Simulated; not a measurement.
# BFH3In: one molecule under many settings

Aim: run BFH3In under a spread of inputs, and see what each costs and gives.

Method: the settings change from run to run; program: unnamed code, Gaussian basis.

**1. The geometry**

The geometry comes from an earlier relaxation with PBE0-D4 in a triple-zeta def2 set; it is a stationary point. In takes a core potential in def2 sets; no spin-orbit term is included.

SMILES `[BH2][InH][F]`, 6 atoms, charge 0, spin multiplicity 1.

Atoms are counted from 1 here; the program's logs count them from 0.

Bond lengths: B1–In2 2.239 Å, B1–H4 1.194 Å, B1–H5 1.194 Å, In2–F3 1.974 Å, In2–H6 1.711 Å. Angles: In2–B1–H4 121.0°, In2–B1–H5 121.0°, H4–B1–H5 118.0°, B1–In2–F3 108.0°, B1–In2–H6 143.9°, F3–In2–H6 108.1°.

Geometry (Å):

```
B    -0.8451    0.2430   -0.8938
In    0.5347   -0.0481    0.8452
F     1.9699   -1.2817    0.2836
H    -1.7799   -0.4802   -1.0652
H    -0.6556    1.1123   -1.6906
H     0.8179    0.3906    2.4745
```

**2. rPW86-PBE/def2-SVPD**

This run has atoms shaken by 0.03 Å, a point charge of 1.00 e beside it, D3(BJ) dispersion.

in.yaml reads:

```yaml
crystal:
  periodic: [false, false, false]
  atoms:
    - {symbol: B, position_ang: [-0.858525, 0.234051, -0.859643]}
    - {symbol: In, position_ang: [0.596274, -0.031796, 0.846773]}
    - {symbol: F, position_ang: [1.936498, -1.282628, 0.304195]}
    - {symbol: H, position_ang: [-1.790987, -0.436416, -1.047886]}
    - {symbol: H, position_ang: [-0.612406, 1.139247, -1.722081]}
    - {symbol: H, position_ang: [0.787647, 0.378323, 2.475023]}
basis:
  gaussian: {orbitals: def2-SVPD, point_charges: [{charge: 1.00, position_ang: [4.461, 0.521, -0.141]}]}
hamiltonian: {xc: {name: rPW86-PBE}, dispersion: d3bj}
output: {forces: true}
```

Started as:

```bash
$ dft run in.yaml --threads 2 --pin off --events-out ev --progress --plain --max-ram 4352MiB
```

The log of the run:

```text
Functional definition: rPW86-PBE
  name "rPW86-PBE"
  cite "Murray, Lee & Langreth, J. Chem. Theory Comput. 5, 2754 (2009) doi:10.1021/ct900365q"
  cite "Perdew, Burke & Ernzerhof, Phys. Rev. Lett. 77, 3865 (1996) doi:10.1103/PhysRevLett.77.3865"
  parent pbe
  exchange = rpw86_x
  correlation = pbe_c
889 factors; their error is unknown
mean field evaluation 1: about -8619.5308 eV, gradient 5.1e1 eV
mean field evaluation 2: about -8535.6640 eV, gradient 2.1e2 eV
mean field evaluation 4: about -8624.1748 eV, gradient 1.5e1 eV
mean field evaluation 8: about -8624.7746 eV, gradient 4.9e-2 eV
mean field evaluation 16: about -8624.7537 eV, gradient 4.6e-5 eV
mean field -8624.75368686 eV, -316.9538519242 hartree, gradient 4.6e-5 eV, S^2 0.000000; 0 other end points of the search recorded, 0 dependent functions left out
the calculation of the forces begins
reference -8624.75381374 eV, -316.9538565868 hartree; 19, 19 occupied and 80, 80 virtual orbitals, 889 factors
Total energy: -8624.82999136 eV, -316.9566560627 hartree
Atom 0 at    -0.858525     0.234051    -0.859643 Å, force     1.163036     1.623495    -1.139181 eV/Å
Atom 1 at     0.596274    -0.031796     0.846773 Å, force    -3.236576     1.672727     0.642088 eV/Å
Atom 2 at     1.936498    -1.282628     0.304195 Å, force     3.046317    -1.566361    -1.002567 eV/Å
Atom 3 at    -1.790987    -0.436416    -1.047886 Å, force    -0.823678    -0.632292     0.023330 eV/Å
Atom 4 at    -0.612406     1.139247    -1.722081 Å, force    -0.271640    -0.870273     0.889847 eV/Å
Atom 5 at     0.787647     0.378323     2.475023 Å, force     0.370314     0.188636     0.539115 eV/Å
Dipole moment:    -0.880918     0.363100     0.054146 e Å
```

Run time: 3.9 s. Hardware: 2 threads of Intel Xeon Platinum 8375C at 2.90GHz, shared host.

Largest force 3.699 eV/Å, dipole 4.58 D.

**3. RPBE/STO-3G**

Options: unrestricted orbitals.

in.yaml reads:

```yaml
crystal:
  periodic: [false, false, false]
  atoms:
    - {symbol: B, position_ang: [-0.845062, 0.242968, -0.893830]}
    - {symbol: In, position_ang: [0.534743, -0.048082, 0.845226]}
    - {symbol: F, position_ang: [1.969932, -1.281651, 0.283593]}
    - {symbol: H, position_ang: [-1.779911, -0.480151, -1.065225]}
    - {symbol: H, position_ang: [-0.655601, 1.112272, -1.690573]}
    - {symbol: H, position_ang: [0.817899, 0.390646, 2.474510]}
basis:
  gaussian: {orbitals: STO-3G}
magnetization: {spin_polarized: true, initial_magnetization: 0}
hamiltonian: {xc: {name: RPBE}}
output: {forces: true}
```

Same command.

The log of the run:

```text
Functional definition: RPBE
  name "RPBE"
  cite "Hammer, Hansen & Nørskov, Phys. Rev. B 59, 7413 (1999) doi:10.1103/PhysRevB.59.7413"
  cite "Perdew, Burke & Ernzerhof, Phys. Rev. Lett. 77, 3865 (1996) doi:10.1103/PhysRevLett.77.3865"
  parameter kappa = 0.804
  parameter beta = 0.06672455060314922
  exchange = rpbe_x(kappa = kappa, mu = beta*pi^2/3)
  correlation = pbe_c(beta = beta)
541 factors; integrals over basis functions are off by at most 6.8e-5 eV
mean field evaluation 1: about -158054.8054 eV, gradient 6.5e1 eV
mean field evaluation 2: about -158016.5074 eV, gradient 6.1e1 eV
mean field evaluation 4: about -158076.0016 eV, gradient 2.0e1 eV
mean field evaluation 8: about -158079.9049 eV, gradient 7.6e-1 eV
mean field evaluation 16: about -158079.8313 eV, gradient 2.0e-5 eV
mean field -158079.83129492 eV, -5809.3266497302 hartree, gradient 1.9e-5 eV, S^2 0.000000; 0 other end points of the search recorded, 0 dependent functions left out
the calculation of the forces begins
reference -158079.83131377 eV, -5809.3266504229 hartree; 33, 33 occupied and 7, 7 virtual orbitals, 541 factors
Total energy: -158079.83131377 eV, -5809.3266504229 hartree
Atom 0 at    -0.845062     0.242968    -0.893830 Å, force     1.367955    -0.202944     1.933705 eV/Å
Atom 1 at     0.534743    -0.048082     0.845226 Å, force    -0.090655    -0.151273    -0.539678 eV/Å
Atom 2 at     1.969932    -1.281651     0.283593 Å, force    -0.955574     0.895496     0.562055 eV/Å
Atom 3 at    -1.779911    -0.480151    -1.065225 Å, force     0.150184     0.231977    -0.140131 eV/Å
Atom 4 at    -0.655601     1.112272    -1.690573 Å, force    -0.186416    -0.245081     0.047707 eV/Å
Atom 5 at     0.817899     0.390646     2.474510 Å, force    -0.285494    -0.528175    -1.863658 eV/Å
Dipole moment:     0.031133     0.018033     0.101279 e Å
```

It took 1.2 s on 2 threads of Intel Xeon Platinum 8375C at 2.90GHz, shared host.

Largest force 2.377 eV/Å, dipole 0.52 D, ⟨S²⟩ 0.000.

**4. r2SCANh/x2c-TZVPPall**

Options: unrestricted orbitals, atoms shaken by 0.15 Å, D3(BJ) with three-body dispersion.

in.yaml reads:

```yaml
crystal:
  periodic: [false, false, false]
  atoms:
    - {symbol: B, position_ang: [-0.605389, 0.109937, -0.865185]}
    - {symbol: In, position_ang: [0.540658, 0.005748, 0.466093]}
    - {symbol: F, position_ang: [2.124006, -1.063672, 0.074224]}
    - {symbol: H, position_ang: [-1.838516, -0.204088, -0.991147]}
    - {symbol: H, position_ang: [-0.771601, 1.239608, -1.762344]}
    - {symbol: H, position_ang: [0.728015, 0.469338, 2.723595]}
basis:
  gaussian: {orbitals: x2c-TZVPPall}
magnetization: {spin_polarized: true, initial_magnetization: 0}
hamiltonian: {xc: {name: r2SCANh}, dispersion: d3bjatm}
output: {forces: true}
```

Launched as before.

The log of the run:

```text
Functional definition: r2SCANh
  name "r2SCANh"
  cite "Bursch, Neugebauer, Ehlert & Grimme, J. Chem. Phys. 156, 134105 (2022) doi:10.1063/5.0086040"
  cite "Furness, Kaplan, Ning, Perdew & Sun, J. Phys. Chem. Lett. 11, 8208 (2020) doi:10.1021/acs.jpclett.0c02405"
  cite "Furness, Kaplan, Ning, Perdew & Sun, J. Phys. Chem. Lett. 11, 9248 (2020) doi:10.1021/acs.jpclett.0c03077"
  parent r2scan
  parameter a = 0.1
  parameter k0 = 0.174
  parameter k1 = 0.065
  parameter a1 = 4.9479
  exchange = (1 - a)*r2scan_x(k0 = k0, k1 = k1, a1 = a1) + a*exact_x
  correlation = r2scan_c
1133 factors; their error is unknown
mean field evaluation 1: about -163466.7077 eV, gradient 3.6e1 eV
mean field evaluation 2: about -163423.1472 eV, gradient 1.2e2 eV
mean field evaluation 4: about -163470.8790 eV, gradient 8.4e0 eV
mean field evaluation 8: about -163471.1574 eV, gradient 4.6e-2 eV
mean field evaluation 16: about -163471.3052 eV, gradient 1.5e-4 eV
mean field -163471.30522136 eV, -6007.4596620545 hartree, gradient 1.6e-6 eV, S^2 0.000000; 1 other end points of the search recorded, 0 dependent functions left out
the calculation of the forces begins
reference -163471.30523712 eV, -6007.4596626336 hartree; 33, 33 occupied and 131, 131 virtual orbitals, 1133 factors
Total energy: -163471.33426641 eV, -6007.4607294406 hartree
Relativity: scalar
Atom 0 at    -0.605389     0.109937    -0.865185 Å, force   -10.600614     3.973578   -10.326079 eV/Å
Atom 1 at     0.540658     0.005748     0.466093 Å, force     7.685748    -0.774397    10.516640 eV/Å
Atom 2 at     2.124006    -1.063672     0.074224 Å, force     0.331234    -0.062469     0.215230 eV/Å
Atom 3 at    -1.838516    -0.204088    -0.991147 Å, force     1.762202    -0.434558     0.315113 eV/Å
Atom 4 at    -0.771601     1.239608    -1.762344 Å, force     1.051787    -2.325725     1.826762 eV/Å
Atom 5 at     0.728015     0.469338     2.723595 Å, force    -0.230357    -0.376429    -2.547665 eV/Å
Dipole moment:    -0.557279     0.264748    -0.222365 e Å
```

Wall time 29 s (2 threads of Intel Xeon Platinum 8375C at 2.90GHz, shared host); peak memory 0.85 GiB.

Largest force 15.323 eV/Å, dipole 3.15 D, ⟨S²⟩ 0.000.

**5. BHLYP/def2-SVP**

Options: atoms shaken by 0.15 Å.

in.yaml reads:

```yaml
crystal:
  periodic: [false, false, false]
  atoms:
    - {symbol: B, position_ang: [-0.877767, 0.197135, -1.074034]}
    - {symbol: In, position_ang: [0.411926, 0.113846, 0.734088]}
    - {symbol: F, position_ang: [2.349451, -1.293209, 0.246310]}
    - {symbol: H, position_ang: [-1.765396, -0.981372, -1.020890]}
    - {symbol: H, position_ang: [-0.644848, 1.187341, -1.778802]}
    - {symbol: H, position_ang: [0.897621, 0.444779, 2.597506]}
basis:
  gaussian: {orbitals: def2-SVP}
hamiltonian: {xc: {name: BHLYP}}
output: {forces: true}
```

The command is unchanged.

The log of the run:

```text
Functional definition: BHLYP
  name "BHLYP"
  cite "Becke, J. Chem. Phys. 98, 1372 (1993) doi:10.1063/1.464304"
  cite "Becke, Phys. Rev. A 38, 3098 (1988) doi:10.1103/PhysRevA.38.3098"
  cite "Lee, Yang & Parr, Phys. Rev. B 37, 785 (1988) doi:10.1103/PhysRevB.37.785"
  parameter a = 0.5
  exchange = (1 - a)*b88_x + a*exact_x
  correlation = lyp_c
766 factors; integrals over basis functions are off by at most 8.7e-4 eV
mean field evaluation 1: about -8602.3358 eV, gradient 4.2e1 eV
mean field evaluation 2: about -8478.7264 eV, gradient 2.2e2 eV
mean field evaluation 4: about -8606.0048 eV, gradient 3.6e0 eV
mean field evaluation 8: about -8606.1617 eV, gradient 2.2e-1 eV
mean field evaluation 16: about -8606.1622 eV, gradient 6.6e-4 eV
mean field -8606.16220545 eV, -316.2706275839 hartree, gradient 3.8e-5 eV, S^2 0.000000; 0 other end points of the search recorded, 0 dependent functions left out
the calculation of the forces begins
reference -8606.16237943 eV, -316.2706339779 hartree; 19, 19 occupied and 50, 50 virtual orbitals, 766 factors
Total energy: -8606.16237943 eV, -316.2706339779 hartree
Atom 0 at    -0.877767     0.197135    -1.074034 Å, force    -1.515197    -2.016774     0.346150 eV/Å
Atom 1 at     0.411926     0.113846     0.734088 Å, force     3.804847    -1.822435     1.873012 eV/Å
Atom 2 at     2.349451    -1.293209     0.246310 Å, force    -2.773033     1.957239     0.491524 eV/Å
Atom 3 at    -1.765396    -0.981372    -1.020890 Å, force     2.006988     3.240099    -0.785090 eV/Å
Atom 4 at    -0.644848     1.187341    -1.778802 Å, force    -0.805135    -1.164757     0.016591 eV/Å
Atom 5 at     0.897621     0.444779     2.597506 Å, force    -0.718470    -0.193372    -1.942186 eV/Å
Dipole moment:    -1.164106     0.736467    -0.136838 e Å
```

It took 1.9 s on 2 threads of Intel Xeon Platinum 8375C at 2.90GHz, shared host.

Largest force 4.616 eV/Å, dipole 6.65 D.

**6. wB97/def2-TZVP**

Options: multiplicity 3, atoms shaken by 0.03 Å, finite nuclei.

in.yaml reads:

```yaml
crystal:
  periodic: [false, false, false]
  atoms:
    - {symbol: B, position_ang: [-0.841360, 0.276421, -0.872426]}
    - {symbol: In, position_ang: [0.493221, -0.022190, 0.814715]}
    - {symbol: F, position_ang: [1.923059, -1.246565, 0.306700]}
    - {symbol: H, position_ang: [-1.751068, -0.495526, -1.075734]}
    - {symbol: H, position_ang: [-0.697585, 1.101364, -1.686754]}
    - {symbol: H, position_ang: [0.845089, 0.402181, 2.469099]}
basis:
  gaussian: {orbitals: def2-TZVP, nuclear_model: gaussian}
magnetization: {spin_polarized: true, initial_magnetization: 2}
hamiltonian: {xc: {name: wB97}}
output: {forces: true}
```

Launched as before.

The log of the run:

```text
Functional definition: wB97
  name "wB97"
  cite "Chai & Head-Gordon, J. Chem. Phys. 128, 084106 (2008) doi:10.1063/1.2834918"
  cite "Becke, J. Chem. Phys. 107, 8554 (1997) doi:10.1063/1.475007"
  parameter omega = 0.4/bohr
  parameter cx1 = 1.13116
  parameter cx2 = -2.74915
  parameter cx3 = 12.0900
  parameter cx4 = -5.71642
  parameter css1 = -2.55352
  parameter css2 = 11.8926
  parameter css3 = -26.9452
  parameter css4 = 17.0927
  parameter cos1 = 3.99051
  parameter cos2 = -17.0066
  parameter cos3 = 1.07292
  parameter cos4 = 8.88211
  # The coefficients of nought are those of the uniform gas.
  exchange = spin_sum(e_x_unif_sr(omega)*poly(b97_u_x, 1, cx1, cx2, cx3, cx4)) + exact_x_lr(omega)
  correlation = spin_sum(e_c_pw_same_spin*poly(b97_u_same, 1, css1, css2, css3, css4))
      + integral(e_c_pw_opposite_spin*poly(b97_u_opposite, 1, cos1, cos2, cos3, cos4))
845 factors; their error is unknown
320 factors; integrals over basis functions are off by at most 2.5e-5 eV
mean field evaluation 1: about -8609.8038 eV, gradient 3.2e1 eV
mean field evaluation 2: about -8606.1159 eV, gradient 5.2e1 eV
mean field evaluation 4: about -8613.9802 eV, gradient 1.7e0 eV
mean field evaluation 8: about -8614.0195 eV, gradient 1.9e-1 eV
mean field evaluation 16: about -8614.0113 eV, gradient 8.0e-4 eV
mean field -8614.01128494 eV, -316.5590759348 hartree, gradient 7.2e-5 eV, S^2 2.013617; 0 other end points of the search recorded, 0 dependent functions left out
the calculation of the forces begins
reference -8614.01127544 eV, -316.5590755859 hartree; 20, 18 occupied and 110, 112 virtual orbitals, 845 factors
Total energy: -8614.01127544 eV, -316.5590755859 hartree
Atom 0 at    -0.841360     0.276421    -0.872426 Å, force    -2.044924    -0.267774    -1.665364 eV/Å
Atom 1 at     0.493221    -0.022190     0.814715 Å, force     0.728292    -0.151894     0.970775 eV/Å
Atom 2 at     1.923059    -1.246565     0.306700 Å, force     0.139709    -0.182747    -0.141696 eV/Å
Atom 3 at    -1.751068    -0.495526    -1.075734 Å, force     0.470762    -0.512300     1.145731 eV/Å
Atom 4 at    -0.697585     1.101364    -1.686754 Å, force     1.095088     1.022401     0.151248 eV/Å
Atom 5 at     0.845089     0.402181     2.469099 Å, force    -0.388926     0.092313    -0.460694 eV/Å
Dipole moment:    -0.196644     0.332661     0.506713 e Å
```

Wall time 11 s (2 threads of Intel Xeon Platinum 8375C at 2.90GHz, shared host); peak memory 0.36 GiB.

Largest force 2.651 eV/Å, dipole 3.06 D, ⟨S²⟩ 2.014.

(Part 1 of 2 ends here.)
